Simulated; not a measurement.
# CH4Cl2FNOW: one molecule under many settings, part 2 of 2

Gaussian basis; the settings change from run to run. The steps go on from the part before.

### 9 PBE-QIDH/def2-mTZVP

Set apart from the defaults: charge -1, multiplicity 2, atoms shaken by 0.15 Å, the search for lower states set to light.

Contents of in.yaml:

```yaml
crystal:
  periodic: [false, false, false]
  atoms:
    - {symbol: C, position_ang: [0.885838, -1.641810, -0.420056]}
    - {symbol: N, position_ang: [0.397659, -0.567921, -0.264503]}
    - {symbol: W, position_ang: [-0.412249, 1.096616, 0.179758]}
    - {symbol: O, position_ang: [-2.039011, 0.698150, 0.962298]}
    - {symbol: F, position_ang: [-0.629886, 1.734780, -1.745705]}
    - {symbol: Cl, position_ang: [-1.021394, 3.209336, 0.425950]}
    - {symbol: Cl, position_ang: [1.456297, 1.659463, 1.355183]}
    - {symbol: H, position_ang: [1.146830, -1.806750, -1.747763]}
    - {symbol: H, position_ang: [1.881465, -1.545144, -0.141831]}
    - {symbol: H, position_ang: [0.760483, -2.475822, 0.031883]}
    - {symbol: H, position_ang: [-2.170000, -0.605873, 0.927086]}
basis:
  gaussian: {orbitals: def2-mTZVP}
total_charge: -1
magnetization: {spin_polarized: true, initial_magnetization: 1}
hamiltonian: {xc: {name: PBE-QIDH}}
scf: {lower_state_search: light}
```

On the command line:

```sh
dft run in.yaml --threads 2 --pin off --events-out ev --progress --plain --max-ram 32768MiB --backend cpu
```

Standard output:

```text
Functional definition: PBE-QIDH
  name "PBE-QIDH"
  cite "Brémond, Sancho-García, Pérez-Jiménez & Adamo, J. Chem. Phys. 141, 031101 (2014) doi:10.1063/1.4890314"
  cite "Perdew, Burke & Ernzerhof, Phys. Rev. Lett. 77, 3865 (1996) doi:10.1103/PhysRevLett.77.3865"
  parameter a = 3^(-1/3)
  parameter c = 1/3
  exchange = (1 - a)*pbe_x + a*exact_x
  correlation = (1 - c)*pbe_c + c*(mp2_os + mp2_ss)
1613 factors; integrals over basis functions are off by at most 9.7e-4 eV
mean field evaluation 1: about -34170.4373 eV, gradient 5.9e1 eV
mean field evaluation 2: about -34170.5947 eV, gradient 5.9e1 eV
mean field evaluation 4: about -34186.5327 eV, gradient 1.3e1 eV
mean field evaluation 8: about -34187.6856 eV, gradient 2.3e0 eV
mean field evaluation 16: about -34188.0329 eV, gradient 5.8e-1 eV
mean field evaluation 32: about -34054.5822 eV, gradient 3.7e2 eV
mean field evaluation 64: about -34188.2306 eV, gradient 1.1e-1 eV
mean field evaluation 96: about -34188.2329 eV, gradient 6.4e-5 eV
mean field evaluation 128: about -34085.8214 eV, gradient 3.6e2 eV
mean field evaluation 160: about -34188.0103 eV, gradient 2.8e-2 eV
mean field evaluation 192: about -34188.0106 eV, gradient 8.2e-4 eV
mean field evaluation 224: about -34188.0106 eV, gradient 1.4e-5 eV
mean field evaluation 256: about -34188.0079 eV, gradient 7.9e-2 eV
mean field evaluation 288: about -34188.0106 eV, gradient 8.7e-4 eV
mean field evaluation 320: about -34188.0106 eV, gradient 2.9e-5 eV
mean field evaluation 352: about -34187.6713 eV, gradient 4.0e0 eV
mean field evaluation 384: about -34170.5814 eV, gradient 3.3e1 eV
mean field evaluation 416: about -34177.9025 eV, gradient 6.5e0 eV
mean field -34188.23286631 eV, -1256.3943842203 hartree, gradient 2.7e-6 eV, S^2 1.256506; 12 other end points of the search recorded, 0 dependent functions left out
14 core orbitals not correlated: weight in the atoms' cores, before any rotation towards them, 1.000 or more for the frozen orbitals, at most 0.000 for the correlated occupied ones
reference -34188.23288156 eV, -1256.3943847809 hartree; 28, 27 occupied and 131, 132 virtual orbitals, 1613 factors
second order -41.13148911 eV of doubles, -0.00000000 eV of singles
Total energy: -34201.94337793 eV, -1256.8982362292 hartree
```

Wall time 2.4 min (2 threads of AMD EPYC 7R13, shared host); peak memory 0.91 GiB.

⟨S²⟩ 1.257. The spin excess of 0.51 shows a contaminated determinant.

### 10 BLYP/def2-mTZVP

Set apart from the defaults: charge -1, multiplicity 2, D4 dispersion.

Contents of in.yaml:

```yaml
crystal:
  periodic: [false, false, false]
  atoms:
    - {symbol: C, position_ang: [1.013897, -1.618806, -0.439159]}
    - {symbol: N, position_ang: [0.228060, -0.468003, -0.246917]}
    - {symbol: W, position_ang: [-0.458588, 1.103382, 0.036791]}
    - {symbol: O, position_ang: [-1.901932, 0.578756, 1.089910]}
    - {symbol: F, position_ang: [-0.791138, 1.433577, -1.759826]}
    - {symbol: Cl, position_ang: [-1.130998, 3.359165, 0.347508]}
    - {symbol: Cl, position_ang: [1.433486, 1.694141, 1.191186]}
    - {symbol: H, position_ang: [1.164217, -1.810529, -1.506391]}
    - {symbol: H, position_ang: [1.992592, -1.472697, 0.034064]}
    - {symbol: H, position_ang: [0.538080, -2.496017, 0.011493]}
    - {symbol: H, position_ang: [-2.022276, -0.359968, 1.261940]}
basis:
  gaussian: {orbitals: def2-mTZVP}
total_charge: -1
magnetization: {spin_polarized: true, initial_magnetization: 1}
hamiltonian: {xc: {name: BLYP}, dispersion: d4}
output: {forces: true}
```

Launched as before.

Standard output:

```text
Functional definition: BLYP
  name "BLYP"
  cite "Becke, Phys. Rev. A 38, 3098 (1988) doi:10.1103/PhysRevA.38.3098"
  cite "Lee, Yang & Parr, Phys. Rev. B 37, 785 (1988) doi:10.1103/PhysRevB.37.785"
  parameter beta = 0.0042
  parameter a = 0.04918
  parameter b = 0.132
  parameter c = 0.2533
  parameter d = 0.349
  exchange = b88_x(beta = beta)
  correlation = lyp_c(a = a, b = b, c = c, d = d)
1593 factors; their error is unknown
mean field evaluation 1: about -34214.4279 eV, gradient 7.1e1 eV
mean field evaluation 2: about -33956.4615 eV, gradient 2.3e2 eV
mean field evaluation 4: about -34225.6556 eV, gradient 4.5e1 eV
mean field evaluation 8: about -34234.3611 eV, gradient 2.3e0 eV
mean field evaluation 16: about -34234.3291 eV, gradient 5.8e-2 eV
mean field evaluation 32: about -34234.3291 eV, gradient 1.8e-5 eV
mean field evaluation 64: about -34233.7564 eV, gradient 1.4e0 eV
mean field -34234.32910842 eV, -1258.0883898726 hartree, gradient 7.2e-6 eV, S^2 0.751760; 10 other end points of the search recorded, 0 dependent functions left out
the calculation of the forces begins
reference -34234.32952752 eV, -1258.0884052742 hartree; 42, 41 occupied and 131, 132 virtual orbitals, 1593 factors
Total energy: -34235.15202365 eV, -1258.1186314497 hartree
Atom 0 at     1.013897    -1.618806    -0.439159 Å, force    -0.177756     0.385718     0.106664 eV/Å
Atom 1 at     0.228060    -0.468003    -0.246917 Å, force     1.021704    -3.473986    -0.597317 eV/Å
Atom 2 at    -0.458588     1.103382     0.036791 Å, force     0.192744     0.783432     0.479576 eV/Å
Atom 3 at    -1.901932     0.578756     1.089910 Å, force    -2.350437     1.053407     1.568812 eV/Å
Atom 4 at    -0.791138     1.433577    -1.759826 Å, force    -0.460250     0.562689    -2.858689 eV/Å
Atom 5 at    -1.130998     3.359165     0.347508 Å, force    -0.971356     2.228470     0.448750 eV/Å
Atom 6 at     1.433486     1.694141     1.191186 Å, force     1.900367     0.601239     1.084625 eV/Å
Atom 7 at     1.164217    -1.810529    -1.506391 Å, force     0.168256    -0.225791    -0.373837 eV/Å
Atom 8 at     1.992592    -1.472697     0.034064 Å, force     0.460016    -0.133580     0.110906 eV/Å
Atom 9 at     0.538080    -2.496017     0.011493 Å, force     0.036857    -0.541461     0.076415 eV/Å
Atom 10 at    -2.022276    -0.359968     1.261940 Å, force     0.179856    -1.240136    -0.045905 eV/Å
Dipole moment:     0.112645    -1.077868    -0.065072 e Å
```

Wall time 31 s (2 threads of AMD EPYC 7R13, shared host).

Largest force 3.670 eV/Å, ⟨S²⟩ 0.752.

### 11 The runs in one table

| level | charge | multiplicity | geometry | functions | energy (eV) | time |
| --- | --- | --- | --- | --- | --- | --- |
| B3LYP5/def2-mTZVP | 0 | 1 | relaxed | 173 | -34228.439 | 5.5 s |
| PBE-QIDH/x2c-TZVPPall | 0 | 1 | relaxed | 361 | -471765.232 | 15 s |
| PBE-QIDH/def2-mTZVP | 0 | 1 | relaxed | 173 | -34206.655 | 9.6 s |
| wB97X-V/def2-TZVPP | 0 | 1 | relaxed, point charge | 320 | -34230.105 | 12 s |
| LC-wPBE/def2-SVP | 0 | 1 | relaxed | 144 | -34207.954 | 11 s |
| wB97X/def2-mTZVP | 0 | 1 | relaxed | 173 | -34233.336 | 14 s |
| SVWN5/def2-SVPD | 0 | 1 | scaled | 207 | -34079.738 | 4.1 s |
| PBE-QIDH/def2-mTZVP | -1 | 2 | shaken | 173 | -34201.943 | 2.4 min |
| BLYP/def2-mTZVP | -1 | 2 | relaxed | 173 | -34235.152 | 31 s |

### 12 What came out

This closing draws on all 2 parts.

```
                                         quantity                         value
                                             runs                             9
                                         quickest        SVWN5/def2-SVPD, 4.1 s
                                          slowest  PBE-QIDH/def2-mTZVP, 2.4 min
spread of total energies, same state and geometry                   437558.6 eV
                  dipole, same state and geometry                7.18 to 7.23 D
```

**Reading.** Run time spans a factor of 35, from SVWN5/def2-SVPD to PBE-QIDH/def2-mTZVP. The jobs differ in tasks and options as well as level. Total energies at one charge and spin differ by 437559 eV between levels, so only differences within one level mean anything. Some of these runs are scalar-relativistic and others not, which shifts the totals of all-electron atoms past neon by eV; core potentials, where a basis has them, take the core out of the total altogether. At the PBE0-D4/def2-TZVP geometry and in the same state, runs without warnings or point charges leave forces up to 1.13 eV/Å (wB97X/def2-mTZVP), against 4.1 eV/Å where the atoms were moved. At that geometry and state the dipole changes by 1 % between the lowest and highest value.
